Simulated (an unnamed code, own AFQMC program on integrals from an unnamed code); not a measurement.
# The niobium atom (sextet): AFQMC on the coupled-cluster ladder, def2-TZVP

How near does AFQMC come to the top of the ladder for the niobium atom (sextet)?

Method: def2-TZVP, frozen cores; program: unnamed code, Gaussian basis, and an in-house AFQMC program on its integrals; all values are calculated.

Plan: Full CI; PBE (unrestricted); r2SCAN (unrestricted); PBE0 (unrestricted); B3LYP (unrestricted); wB97M-V (unrestricted); B2PLYP (unrestricted); CCSD(T) on UHF; Full CI; CCSDT(Q) on UHF; CCSDTQ on UHF; Phaseless AFQMC, CISD trial on UHF; Phaseless AFQMC, single-determinant trial on UHF.

1 further run of the same task is left out (it didn't finish).

### Step 1. The atom

A free atom, in its lowest state of this spin that the program finds. No spin-orbit coupling is included. Elements past krypton take def2 core potentials.

1 atom, charge 0, spin multiplicity 6.

### Step 2. Full CI

The input, in.yaml:

```yaml
crystal:
  periodic: [false, false, false]
  atoms:
    - {symbol: Nb, position_ang: [0.000000, 0.000000, 0.000000]}
basis:
  gaussian: {orbitals: def2-TZVP}
magnetization: {spin_polarized: false, initial_magnetization: 5}
correlation: {method: fci, electrons: outside_noble_gas}
```

Command:

```console
$ dft run in.yaml --threads 1 --pin off --events-out ev --progress --plain --max-ram 16896MiB --backend cuda --devices 0, --max-vram 18GiB
```

Output:

```text
Functional definition: HF
  name "HF"
  cite "Fock, Z. Phys. 61, 126 (1930) doi:10.1007/BF01340294"
  parent pbe
  exchange = exact_x
  correlation = 0
350 factors; integrals over basis functions are off by at most 4.4e-8 eV
mean field evaluation 1: about -1532.3432 eV, gradient 9.7e0 eV
mean field evaluation 2: about -1532.3432 eV, gradient 9.7e0 eV
mean field evaluation 4: about -1532.6558 eV, gradient 2.1e-1 eV
mean field evaluation 8: about -1532.6562 eV, gradient 1.4e-3 eV
mean field evaluation 16: about -1531.1078 eV, gradient 2.3e-1 eV
mean field evaluation 32: about -1532.6550 eV, gradient 4.4e-1 eV
mean field evaluation 64: about -1532.3363 eV, gradient 7.0e0 eV
mean field evaluation 96: about -1530.9268 eV, gradient 3.3e0 eV
mean field evaluation 128: about -1532.6532 eV, gradient 3.5e-1 eV
mean field evaluation 160: about -1532.6562 eV, gradient 1.2e-2 eV
mean field -1532.65619167 eV, -56.3240761722 hartree, gradient 4.0e-7 eV, S^2 8.750000; 13 other end points of the search recorded, 0 dependent functions left out
mean field evaluation 192: about -1532.7631 eV, gradient 6.2e-1 eV
mean field evaluation 224: about -1532.7646 eV, gradient 5.5e-2 eV
mean field evaluation 256: about -1532.7648 eV, gradient 1.4e-3 eV
mean field evaluation 288: about -1532.7601 eV, gradient 3.5e-1 eV
determinant -1532.65619167 eV, -56.3240761722 hartree, with singles and doubles -1533.93669921 eV, -56.3711339564 hartree
determinant -1532.65280528 eV, -56.3239517246 hartree, with singles and doubles -1533.93357041 eV, -56.3710189749 hartree
determinant -1531.10860803 eV, -56.2672035225 hartree, with singles and doubles -1531.97631348 eV, -56.2990911097 hartree
determinant -1532.65619167 eV, -56.3240761722 hartree, with singles and doubles -1533.93642913 eV, -56.3711240309 hartree
determinant -1532.65280528 eV, -56.3239517246 hartree, with singles and doubles -1533.93347959 eV, -56.3710156374 hartree
4 core orbitals not correlated: weight in the atoms' cores, before any rotation towards them, 1.000 or more for the frozen orbitals, at most 0.000 for the correlated occupied ones
reference -1532.65619167 eV, -56.3240761722 hartree; 5, 0 occupied and 31, 36 virtual orbitals, 350 factors
state -1533.96084480 eV, -56.3720212904 hartree
Total energy: -1533.96084480 eV, -56.3720212904 hartree
```

Wall time 44 s (1 × NVIDIA H100 80GB HBM3 with 1 thread of AMD EPYC 7R13 (Zen 3), shared host); peak host memory 1.6 GiB.

From the report: 47,256 determinants, symmetry B1g.

### Step 3. PBE (unrestricted)

The input, in.yaml:

```yaml
crystal:
  periodic: [false, false, false]
  atoms:
    - {symbol: Nb, position_ang: [0.000000, 0.000000, 0.000000]}
basis:
  gaussian: {orbitals: def2-TZVP}
magnetization: {spin_polarized: true, initial_magnetization: 5}
hamiltonian: {xc: {name: PBE}}
output: {orbitals: {seedname: orbitals}}
```

Command:

```console
$ dft run in.yaml --threads 1 --pin off --events-out ev --progress --plain --max-ram 5632MiB --backend cpu
```

Output:

```text
Functional definition: PBE
  name "PBE"
  cite "Perdew, Burke & Ernzerhof, Phys. Rev. Lett. 77, 3865 (1996) doi:10.1103/PhysRevLett.77.3865"
  parent pbe
  parameter kappa = 0.804
  parameter beta = 0.06672455060314922
  exchange = pbe_x(kappa = kappa, mu = beta*pi^2/3)
  correlation = pbe_c(beta = beta)
318 factors; their error is unknown
mean field evaluation 1: about -1541.2476 eV, gradient 2.8e1 eV
mean field evaluation 2: about -1506.1885 eV, gradient 5.8e1 eV
mean field evaluation 4: about -1546.5309 eV, gradient 6.1e0 eV
mean field evaluation 8: about -1546.6768 eV, gradient 1.8e-1 eV
mean field evaluation 16: about -1546.6752 eV, gradient 1.4e-3 eV
mean field evaluation 32: about -1546.6202 eV, gradient 3.0e0 eV
mean field evaluation 64: about -1546.6558 eV, gradient 1.5e-5 eV
mean field evaluation 96: about -1546.6750 eV, gradient 2.0e-1 eV
mean field -1546.67522381 eV, -56.8392661009 hartree, gradient 2.9e-6 eV, S^2 8.750651; 8 other end points of the search recorded, 0 dependent functions left out
reference -1546.67525802 eV, -56.8392673580 hartree; 9, 4 occupied and 31, 36 virtual orbitals, 318 factors
Total energy: -1546.67525802 eV, -56.8392673580 hartree
```

Run time: 2.5 s. Hardware: 1 thread of AMD EPYC 7R13 (Zen 3), shared host; peak memory 1.6 GiB.

From the report: ⟨S²⟩ of the determinant 8.751 (pure sextet: 8.75).

### Step 4. r2SCAN (unrestricted)

Edit in.yaml of step 3 so:

```diff
@@ -7,3 +7,2 @@
 magnetization: {spin_polarized: true, initial_magnetization: 5}
-hamiltonian: {xc: {name: PBE}}
-output: {orbitals: {seedname: orbitals}}
+hamiltonian: {xc: {name: r2SCAN}}
```

Launched as before.

Output:

```text
Functional definition: r2SCAN
  name "r2SCAN"
  cite "Furness, Kaplan, Ning, Perdew & Sun, J. Phys. Chem. Lett. 11, 8208 (2020) doi:10.1021/acs.jpclett.0c02405"
  cite "Furness, Kaplan, Ning, Perdew & Sun, J. Phys. Chem. Lett. 11, 9248 (2020) doi:10.1021/acs.jpclett.0c03077"
  parent r2scan
  parameter k0 = 0.174
  parameter k1 = 0.065
  parameter a1 = 4.9479
  exchange = r2scan_x(k0 = k0, k1 = k1, a1 = a1)
  correlation = r2scan_c
318 factors; their error is unknown
mean field evaluation 1: about -1542.1205 eV, gradient 2.6e1 eV
mean field evaluation 2: about -1509.5248 eV, gradient 5.5e1 eV
mean field evaluation 4: about -1547.2273 eV, gradient 1.1e0 eV
mean field evaluation 8: about -1547.2302 eV, gradient 2.2e-2 eV
mean field evaluation 16: about -1547.2302 eV, gradient 1.8e-4 eV
mean field evaluation 32: about -1542.1205 eV, gradient 2.6e1 eV
mean field evaluation 64: about -1547.2305 eV, gradient 8.2e-2 eV
mean field evaluation 96: about -1547.2475 eV, gradient 2.4e-6 eV
mean field evaluation 128: about -1547.2475 eV, gradient 5.2e-4 eV
mean field -1547.24751004 eV, -56.8602972320 hartree, gradient 2.4e-6 eV, S^2 8.751626; 10 other end points of the search recorded, 0 dependent functions left out
reference -1547.24752823 eV, -56.8602979003 hartree; 9, 4 occupied and 31, 36 virtual orbitals, 318 factors
Total energy: -1547.24752823 eV, -56.8602979003 hartree
```

It took 12 s on 1 thread of AMD EPYC 7R13 (Zen 3), shared host; peak memory 1.6 GiB.

From the report: ⟨S²⟩ of the determinant 8.752 (pure sextet: 8.75).

### Step 5. PBE0 (unrestricted)

Edit in.yaml of step 4 so:

```diff
@@ -7,2 +7,3 @@
 magnetization: {spin_polarized: true, initial_magnetization: 5}
-hamiltonian: {xc: {name: r2SCAN}}
+hamiltonian: {xc: {name: PBE0}}
+output: {orbitals: {seedname: orbitals}}
```

Launched as before.

Output:

```text
Functional definition: PBE0
  name "PBE0"
  cite "Adamo & Barone, J. Chem. Phys. 110, 6158 (1999) doi:10.1063/1.478522"
  cite "Perdew, Burke & Ernzerhof, Phys. Rev. Lett. 77, 3865 (1996) doi:10.1103/PhysRevLett.77.3865"
  parent pbe
  parameter a = 0.25
  parameter kappa = 0.804
  parameter beta = 0.06672455060314922
  exchange = (1 - a)*pbe_x(kappa = kappa, mu = beta*pi^2/3) + a*exact_x
  correlation = pbe_c(beta = beta)
362 factors; their error is unknown
mean field evaluation 1: about -1544.9997 eV, gradient 1.5e1 eV
mean field evaluation 2: about -1545.2299 eV, gradient 1.4e1 eV
mean field evaluation 4: about -1546.1032 eV, gradient 2.0e-2 eV
mean field evaluation 8: about -1546.1231 eV, gradient 9.1e-4 eV
mean field evaluation 16: about -1546.1379 eV, gradient 1.2e-2 eV
mean field evaluation 32: about -1546.1231 eV, gradient 2.7e-4 eV
mean field evaluation 64: about -1546.1379 eV, gradient 3.7e-3 eV
mean field evaluation 96: about -1546.0909 eV, gradient 3.3e0 eV
mean field -1546.13789784 eV, -56.8195197358 hartree, gradient 2.1e-6 eV, S^2 8.751173; 14 other end points of the search recorded, 0 dependent functions left out
reference -1546.13792317 eV, -56.8195206666 hartree; 9, 4 occupied and 31, 36 virtual orbitals, 362 factors
Total energy: -1546.13792317 eV, -56.8195206666 hartree
```

Wall time 4.6 s (1 thread of AMD EPYC 7R13 (Zen 3), shared host); peak memory 1.6 GiB.

From the report: ⟨S²⟩ of the determinant 8.751 (pure sextet: 8.75).

### Step 6. B3LYP (unrestricted)

Edit in.yaml of step 5 so:

```diff
@@ -7,3 +7,2 @@
 magnetization: {spin_polarized: true, initial_magnetization: 5}
-hamiltonian: {xc: {name: PBE0}}
-output: {orbitals: {seedname: orbitals}}
+hamiltonian: {xc: {name: B3LYP}}
```

The command is unchanged.

Output:

```text
Functional definition: B3LYP
  name "B3LYP"
  cite "Stephens, Devlin, Chabalowski & Frisch, J. Phys. Chem. 98, 11623 (1994) doi:10.1021/j100096a001"
  cite "Becke, Phys. Rev. A 38, 3098 (1988) doi:10.1103/PhysRevA.38.3098"
  cite "Lee, Yang & Parr, Phys. Rev. B 37, 785 (1988) doi:10.1103/PhysRevB.37.785"
  cite "Vosko, Wilk & Nusair, Can. J. Phys. 58, 1200 (1980) doi:10.1139/p80-159"
  parameter a0 = 0.2
  parameter ax = 0.72
  parameter ac = 0.81
  exchange = (1 - a0 - ax)*slater_x + ax*b88_x + a0*exact_x
  correlation = (1 - ac)*vwn_rpa_c + ac*lyp_c
349 factors; their error is unknown
mean field evaluation 1: about -1545.4168 eV, gradient 1.6e1 eV
mean field evaluation 2: about -1545.4342 eV, gradient 1.6e1 eV
mean field evaluation 4: about -1546.6893 eV, gradient 3.2e-2 eV
mean field evaluation 8: about -1546.7051 eV, gradient 1.0e-3 eV
mean field evaluation 16: about -1546.7187 eV, gradient 1.4e-2 eV
mean field evaluation 32: about -1546.7134 eV, gradient 6.9e-2 eV
mean field evaluation 64: about -1546.7187 eV, gradient 3.8e-4 eV
mean field -1546.71869051 eV, -56.8408634727 hartree, gradient 7.5e-6 eV, S^2 8.750536; 8 other end points of the search recorded, 0 dependent functions left out
reference -1546.71885641 eV, -56.8408695694 hartree; 9, 4 occupied and 31, 36 virtual orbitals, 349 factors
Total energy: -1546.71885641 eV, -56.8408695694 hartree
```

It took 3.6 s on 1 thread of AMD EPYC 7R13 (Zen 3), shared host; peak memory 1.6 GiB.

From the report: ⟨S²⟩ of the determinant 8.751 (pure sextet: 8.75).

### Step 7. wB97M-V (unrestricted)

Edit in.yaml of step 6 so:

```diff
@@ -7,2 +7,3 @@
 magnetization: {spin_polarized: true, initial_magnetization: 5}
-hamiltonian: {xc: {name: B3LYP}}
+hamiltonian: {xc: {name: wB97M-V}}
+output: {orbitals: {seedname: orbitals}}
```

The command is unchanged.

Output:

```text
Functional definition: wB97M-V
  name "wB97M-V"
  cite "Mardirossian & Head-Gordon, J. Chem. Phys. 144, 214110 (2016) doi:10.1063/1.4952647"
  cite "Becke, J. Chem. Phys. 107, 8554 (1997) doi:10.1063/1.475007"
  cite "Vydrov & Van Voorhis, J. Chem. Phys. 133, 244103 (2010) doi:10.1063/1.3521275"
  # Of w^i u^j: cxij and so on, Table III.
  parameter omega = 0.3/bohr
  parameter cx = 0.15
  parameter cx01 = 1.007
  parameter cx10 = 0.259
  parameter css00 = 0.443
  parameter css04 = -1.437
  parameter css10 = -4.535
  parameter css20 = -3.390
  parameter css43 = 4.278
  parameter cos00 = 1.000
  parameter cos10 = 1.358
  parameter cos20 = 2.924
  parameter cos21 = -8.812
  parameter cos60 = -1.390
  parameter cos61 = 9.142
  parameter b = 6.0
  parameter c = 0.01
  gx(w, u) = 1 - cx + cx01*u + cx10*w
  gss(w, u) = css00 + css04*u^4 + css10*w + css20*w^2 + css43*w^4*u^3
  gos(w, u) = cos00 + cos10*w + (cos20 + cos21*u)*w^2 + (cos60 + cos61*u)*w^6
  exchange = spin_sum(e_x_unif_sr(omega)*gx(b97_w, b97_u_x)) + cx*exact_x_sr(omega) + exact_x_lr(omega)
  correlation = spin_sum(e_c_pw_mod_same_spin*gss(b97_w, b97_u_same))
      + integral(e_c_pw_mod_opposite_spin*gos(b97_w_opposite, b97_u_opposite)) + vv10(b, c)
333 factors; their error is unknown
75 factors; integrals over basis functions are off by at most 1.3e-4 eV
mean field evaluation 1: about -1542.9916 eV, gradient 1.3e1 eV
mean field evaluation 2: about -1543.5460 eV, gradient 7.3e0 eV
mean field evaluation 4: about -1543.7503 eV, gradient 7.0e-2 eV
mean field evaluation 8: about -1543.7615 eV, gradient 1.6e-3 eV
mean field evaluation 16: about -1543.7805 eV, gradient 2.4e-1 eV
mean field evaluation 32: about -1543.7615 eV, gradient 2.7e-4 eV
mean field evaluation 64: about -1543.7812 eV, gradient 6.4e-6 eV
mean field -1543.78121208 eV, -56.7329131314 hartree, gradient 6.4e-6 eV, S^2 8.751584; 7 other end points of the search recorded, 0 dependent functions left out
reference -1543.78124212 eV, -56.7329142355 hartree; 9, 4 occupied and 31, 36 virtual orbitals, 333 factors
Total energy: -1543.78124212 eV, -56.7329142355 hartree
```

Run time: 11 s. Hardware: 1 thread of AMD EPYC 7R13 (Zen 3), shared host; peak memory 1.6 GiB.

From the report: ⟨S²⟩ of the determinant 8.752 (pure sextet: 8.75).

### Step 8. B2PLYP (unrestricted)

Edit in.yaml of step 7 so:

```diff
@@ -7,3 +7,3 @@
 magnetization: {spin_polarized: true, initial_magnetization: 5}
-hamiltonian: {xc: {name: wB97M-V}}
-output: {orbitals: {seedname: orbitals}}
+hamiltonian: {xc: {name: B2PLYP}}
+correlation: {electrons: outside_noble_gas}
```

The command is unchanged.

Output:

```text
Functional definition: B2PLYP
  name "B2PLYP"
  cite "Grimme, J. Chem. Phys. 124, 034108 (2006) doi:10.1063/1.2148954"
  cite "Becke, Phys. Rev. A 38, 3098 (1988) doi:10.1103/PhysRevA.38.3098"
  cite "Lee, Yang & Parr, Phys. Rev. B 37, 785 (1988) doi:10.1103/PhysRevB.37.785"
  parameter a = 0.53
  parameter c = 0.27
  exchange = (1 - a)*b88_x + a*exact_x
  correlation = (1 - c)*lyp_c + c*(mp2_os + mp2_ss)
237 factors; integrals over basis functions are off by at most 2.2e-4 eV
mean field evaluation 1: about -1540.2934 eV, gradient 1.3e1 eV
mean field evaluation 2: about -1540.2945 eV, gradient 1.3e1 eV
mean field evaluation 4: about -1541.0512 eV, gradient 3.5e-1 eV
mean field evaluation 8: about -1541.0533 eV, gradient 9.8e-3 eV
mean field evaluation 16: about -1541.0533 eV, gradient 2.4e-6 eV
mean field evaluation 32: about -1540.2934 eV, gradient 1.3e1 eV
mean field evaluation 64: about -1541.0608 eV, gradient 1.2e-3 eV
mean field evaluation 96: about -1540.1685 eV, gradient 5.0e0 eV
mean field -1541.06078666 eV, -56.6329393411 hartree, gradient 1.4e-6 eV, S^2 8.751429; 8 other end points of the search recorded, 0 dependent functions left out
4 core orbitals not correlated: weight in the atoms' cores, before any rotation towards them, 1.000 or more for the frozen orbitals, at most 0.000 for the correlated occupied ones
reference -1541.06089233 eV, -56.6329432246 hartree; 5, 0 occupied and 31, 36 virtual orbitals, 237 factors
second order -1.30046320 eV of doubles, -0.00000000 eV of singles
Total energy: -1541.41201740 eV, -56.6458468327 hartree
```

It took 4.7 s on 1 thread of AMD EPYC 7R13 (Zen 3), shared host; peak memory 1.6 GiB.

From the report: ⟨S²⟩ of the determinant 8.751 (pure sextet: 8.75).

### Step 9. CCSD(T) on UHF

The input, in.yaml:

```yaml
crystal:
  periodic: [false, false, false]
  atoms:
    - {symbol: Nb, position_ang: [0.000000, 0.000000, 0.000000]}
basis:
  gaussian: {orbitals: def2-TZVP}
magnetization: {spin_polarized: true, initial_magnetization: 5}
correlation: {method: ccsd_t, electrons: outside_noble_gas, hamiltonian_folder: ham}
```

Command:

```console
$ dft run in.yaml --threads 1 --pin off --events-out ev --progress --plain --max-ram 16896MiB --backend cuda --devices 0, --max-vram 18GiB
```

Output:

```text
Functional definition: HF
  name "HF"
  cite "Fock, Z. Phys. 61, 126 (1930) doi:10.1007/BF01340294"
  parent pbe
  exchange = exact_x
  correlation = 0
237 factors; integrals over basis functions are off by at most 2.2e-4 eV
mean field evaluation 1: about -1532.2732 eV, gradient 1.0e1 eV
mean field evaluation 2: about -1532.2736 eV, gradient 1.0e1 eV
mean field evaluation 4: about -1532.7527 eV, gradient 8.3e-1 eV
mean field evaluation 8: about -1532.7646 eV, gradient 2.1e-3 eV
mean field evaluation 16: about -1532.7631 eV, gradient 6.2e-1 eV
mean field evaluation 32: about -1532.7647 eV, gradient 2.1e-5 eV
mean field evaluation 64: about -1532.7647 eV, gradient 5.3e-3 eV
mean field evaluation 96: about -1532.7632 eV, gradient 3.8e-1 eV
mean field evaluation 128: about -1531.0095 eV, gradient 8.3e-2 eV
mean field evaluation 160: about -1531.1150 eV, gradient 1.1e0 eV
mean field evaluation 192: about -1532.7646 eV, gradient 5.7e-2 eV
mean field evaluation 224: about -1532.7647 eV, gradient 1.4e-4 eV
mean field evaluation 256: about -1532.7646 eV, gradient 1.6e-2 eV
mean field evaluation 288: about -1532.7646 eV, gradient 9.0e-3 eV
mean field evaluation 320: about -1531.0073 eV, gradient 3.8e-1 eV
mean field evaluation 352: about -1530.8997 eV, gradient 6.6e-3 eV
mean field evaluation 384: about -1531.2254 eV, gradient 1.1e-1 eV
mean field evaluation 416: about -1530.1704 eV, gradient 2.1e0 eV
mean field evaluation 448: about -1531.1893 eV, gradient 1.9e0 eV
mean field evaluation 480: about -1531.0388 eV, gradient 2.4e-2 eV
mean field evaluation 512: about -1530.0813 eV, gradient 2.9e-1 eV
mean field evaluation 544: about -1530.1168 eV, gradient 6.1e-1 eV
mean field evaluation 576: about -1530.0813 eV, gradient 2.9e-1 eV
mean field evaluation 608: about -1530.0938 eV, gradient 3.2e-1 eV
mean field evaluation 640: about -1530.0719 eV, gradient 7.4e-1 eV
mean field evaluation 672: about -1530.0448 eV, gradient 1.2e-1 eV
mean field evaluation 704: about -1529.9609 eV, gradient 7.4e-1 eV
mean field evaluation 736: about -1529.9345 eV, gradient 4.7e-2 eV
mean field evaluation 768: about -1532.7647 eV, gradient 5.4e-3 eV
mean field evaluation 800: about -1531.2193 eV, gradient 2.3e-1 eV
mean field evaluation 832: about -1531.2259 eV, gradient 2.1e-3 eV
mean field evaluation 864: about -1531.2050 eV, gradient 8.1e-4 eV
mean field evaluation 896: about -1531.0053 eV, gradient 4.7e-3 eV
mean field evaluation 928: about -1531.0112 eV, gradient 9.9e-1 eV
mean field evaluation 960: about -1531.2050 eV, gradient 7.4e-4 eV
mean field evaluation 992: about -1530.8927 eV, gradient 5.9e-1 eV
mean field evaluation 1024: about -1530.9825 eV, gradient 8.5e-1 eV
mean field evaluation 1056: about -1531.2033 eV, gradient 7.3e-1 eV
mean field evaluation 1088: about -1532.7644 eV, gradient 6.6e-2 eV
mean field evaluation 1120: about -1530.8999 eV, gradient 4.7e-1 eV
mean field evaluation 1152: about -1531.2259 eV, gradient 7.9e-3 eV
mean field evaluation 1184: about -1531.0098 eV, gradient 5.0e-2 eV
mean field evaluation 1216: about -1532.7646 eV, gradient 3.2e-3 eV
mean field -1532.76468854 eV, -56.3280633588 hartree, gradient 1.2e-6 eV, S^2 8.754402; 29 other end points of the search recorded, 0 dependent functions left out
determinant -1532.76468854 eV, -56.3280633588 hartree, with singles and doubles -1534.04020174 eV, -56.3749376042 hartree
determinant -1532.76460022 eV, -56.3280601129 hartree, with singles and doubles -1534.04014910 eV, -56.3749356696 hartree
determinant -1531.22587795 eV, -56.2715131124 hartree, with singles and doubles -1532.11363398 eV, -56.3041375449 hartree
determinant -1531.20504773 eV, -56.2707476160 hartree, with singles and doubles -1532.09718755 eV, -56.3035331495 hartree
determinant -1531.03879556 eV, -56.2646379613 hartree, with singles and doubles -1532.54943143 eV, -56.3201528056 hartree
determinant -1531.01028553 eV, -56.2635902372 hartree, with singles and doubles -1532.01961453 eV, -56.3006823938 hartree
determinant -1531.00526532 eV, -56.2634057477 hartree, with singles and doubles -1532.02983489 eV, -56.3010579850 hartree
determinant -1530.89973352 eV, -56.2595275258 hartree, with singles and doubles -1531.94148631 eV, -56.2978112346 hartree
determinant -1530.29827369 eV, -56.2374242847 hartree, with singles and doubles -1531.45430346 eV, -56.2799075951 hartree
determinant -1530.05634234 eV, -56.2285334717 hartree, with singles and doubles -1531.23494206 eV, -56.2718462122 hartree
determinant -1530.00686033 eV, -56.2267150412 hartree, with singles and doubles -1531.41303925 eV, -56.2783911636 hartree
determinant -1529.93428031 eV, -56.2240477746 hartree, with singles and doubles -1531.07386045 eV, -56.2659265725 hartree
determinant -1532.76468854 eV, -56.3280633588 hartree, with singles and doubles -1534.03931188 eV, -56.3749049026 hartree
determinant -1532.76460022 eV, -56.3280601129 hartree, with singles and doubles -1534.03888948 eV, -56.3748893794 hartree
4 core orbitals not correlated: weight in the atoms' cores, before any rotation towards them, 0.999 or more for the frozen orbitals, at most 0.000 for the correlated occupied ones
reference -1532.76468854 eV, -56.3280633588 hartree; 5, 0 occupied and 31, 36 virtual orbitals, 237 factors
second order -1.06967592 eV of doubles, -0.00000000 eV of singles
cycle   1  -1.27462335 eV  change   -9.1e-9 eV  update   7.2e-6
cycle   2  -1.27462389 eV  change   -5.4e-7 eV  update   7.1e-6
cycle   3  -1.27462413 eV  change   -2.5e-7 eV  update   6.0e-6
perturbative correction -0.01706642 eV, -0.0006271794 hartree
Total energy: -1534.05637910 eV, -56.3755321111 hartree
```

Wall time 39 s (1 × NVIDIA H100 80GB HBM3 with 1 thread of AMD EPYC 7R13 (Zen 3), shared host); peak host memory 1.6 GiB.

From the report: ⟨S²⟩ of the determinant 8.754 (pure sextet: 8.75); correlation -1.2917 eV; T1 0.008; largest double amplitude 0.04.

This run also writes the integrals to the folder ham.

### Step 10. Full CI

The input, in.yaml:

```yaml
hamiltonian:
  integrals:
    folder: ../ham
correlation: {method: fci}
```

The command is unchanged.

Output:

```text
Functional definition: HF
  name "HF"
  cite "Fock, Z. Phys. 61, 126 (1930) doi:10.1007/BF01340294"
  parent pbe
  exchange = exact_x
  correlation = 0
reference -1532.76468854 eV, -56.3280633588 hartree; 5, 0 occupied and 31, 36 virtual orbitals, 237 factors
state -1534.06318732 eV, -56.3757823087 hartree
Total energy: -1534.06318732 eV, -56.3757823087 hartree
```

Wall time 10 s (1 × NVIDIA H100 80GB HBM3 with 1 thread of AMD EPYC 7R13 (Zen 3), shared host); peak host memory 1.6 GiB.

From the report: 376,992 determinants.

(Part 1 of 2 ends here.)
